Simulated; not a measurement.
# K on Ru (Ruthenium) (001)

The task here is to estimate one member of a computed series from the others.

Method: DFT PBE+D3(BJ), scalar-relativistic, plane waves, PAW.

1 further run of the same task is left out (set aside as unsound or not needed).

### Starting point

The structure is hexagonal, space group P6_3/mmc (No. 194). Conventional cell: a = 2.698 Å, b = 2.698 Å, c = 4.266 Å, α = 90.00°, β = 90.00°, γ = 120.00°. Ru (site symmetry -6m2) has 12 Ru at 2.64 to 2.70 Å as nearest neighbours.

Structure file:

```cif
data_structure
_symmetry_space_group_name_H-M 'P6_3/mmc'
_symmetry_Int_Tables_number 194
_cell_length_a 2.6976
_cell_length_b 2.6976
_cell_length_c 4.2658
_cell_angle_alpha 90.000
_cell_angle_beta 90.000
_cell_angle_gamma 120.000
_cell_volume 26.88
loop_
_atom_site_label
_atom_site_type_symbol
_atom_site_symmetry_multiplicity
_atom_site_Wyckoff_symbol
_atom_site_fract_x
_atom_site_fract_y
_atom_site_fract_z
_atom_site_occupancy
Ru1 Ru 2 c 0.33333 0.66667 0.25000 1
```

It is the result of an earlier relaxation at this level (volume 13.44 Å³/atom; gap on the mesh: none (metal)).

A (001) slab, 4.3 Å thick as cut, with 17 Å of vacuum; its outer planes are Ru (top) and Ru (bottom).

The slab as cut. Layers, bottom to top:

| plane | atoms per cell | height over the lowest (Å) |
| --- | --- | --- |
| 1 | Ru3 | 0.00 |
| 2 | Ru3 | 2.13 |
| 3 | Ru3 | 4.27 |

The first run:

Miller indices refer to the conventional cell of the relaxed bulk, P6_3/mmc (No. 194): a = 2.698 Å, b = 2.698 Å, c = 4.266 Å, α = 90.00°, β = 90.00°, γ = 120.00°.

The input, input.yaml:

```yaml
crystal:
  lattice:
    - [4.6723712124, 0.0, 0.0]
    - [-2.3361856062, 4.0463921659, 0.0]
    - [0.0, 0.0, 21.2658179923]
  atoms:
    - { symbol: Ru, position: [0.3333333333, 0.3333333333, 0.399702471] }
    - { symbol: Ru, position: [0.6666666667, 0.0, 0.399702471] }
    - { symbol: Ru, position: [0.0, 0.6666666667, 0.399702471] }
    - { symbol: Ru, position: [0.6666666667, 0.6666666667, 0.5] }
    - { symbol: Ru, position: [0.0, 0.3333333333, 0.5] }
    - { symbol: Ru, position: [0.3333333333, 0.0, 0.5] }
    - { symbol: Ru, position: [0.3333333333, 0.3333333333, 0.600297529] }
    - { symbol: Ru, position: [0.6666666667, 0.0, 0.600297529] }
    - { symbol: Ru, position: [0.0, 0.6666666667, 0.600297529] }
basis:
  ecutwfc: 420
kpoints:
  mp_grid: { grid: [6, 6, 1] }
hamiltonian:
  xc: pbe
  dispersion: d3bj
scf:
  occupations: { method: gaussian, width: 0.1 }
output:
  forces: true
  eigenvalues: true
  write_density: true
  write_potential: true
  elf: true
  volumetric_format: npy
relax:
  adjacent_minimum: "off"
  f_tol: 0.03
  max_steps: 70
  constraints: [{ sites: [0, 1, 2] }]
efield:
  axis: 3
  dipole_correction: true
```

On the command line:

```console
> dft run input.yaml --threads 2 --pin off --max-ram 5120MiB --backend cpu --events-out ev --progress --plain --runs-dir out
```

Among the steps run: The clean surface, relaxed; Start: K, top (Ru); Start: K, hollow (nearest Ru); Start: K, bridge (Ru-Ru); Start: K, hollow over Ru.

One table of the session follows, with a row left open; its other results are not shown here.

| start | E_ads (eV) | height (Å) | Δφ, top (eV) | Δ dipole (e·Å) |
| --- | --- | --- | --- | --- |
| top (Ru) at (0.33, 0.33) | ? | ? | ? | ? |
| hollow (nearest Ru) at (0.67, 0.33) | -2.16 | 2.92 | -2.92 | +0.313 |
| bridge (Ru-Ru) at (0.67, 0.50) | -2.15 | 2.91 | -2.92 | +0.313 |
| hollow over Ru at (0.67, 0.67) | -2.16 | 2.92 | -2.93 | +0.314 |

Q: Estimate the row for top (Ru) at (0.33, 0.33) from the others.

**Answer.** E_ads (eV): -2.12; height (Å): 2.94; Δφ, top (eV): -2.89; Δ dipole (e·Å): +0.309. In the column «E_ads (eV)» it is the highest.

Limits of these values: A start on a symmetric site keeps its symmetry, so an end may be a saddle point and not a minimum. In some runs the vacuum holds more charge than the dipole correction wants, so vacuum levels can be off. Warnings in the runs' records: xc potential rough in thin density, vacuum density over bound.

Wall-clock times, where recorded: PBE+D3(BJ) cell relaxation (2 atoms), 15 s; PBE+D3(BJ) relaxation (5 runs, 9 to 10 atoms), 68 s to 2.4 min each. They ran on 2 threads of Intel Xeon Platinum 8259CL (Skylake/Cascade Lake) or Intel Xeon at 2.5 GHz (Skylake/Cascade Lake). The times give a sense of scale, and aren't a controlled comparison. The hosts were shared, and the program was a development build.
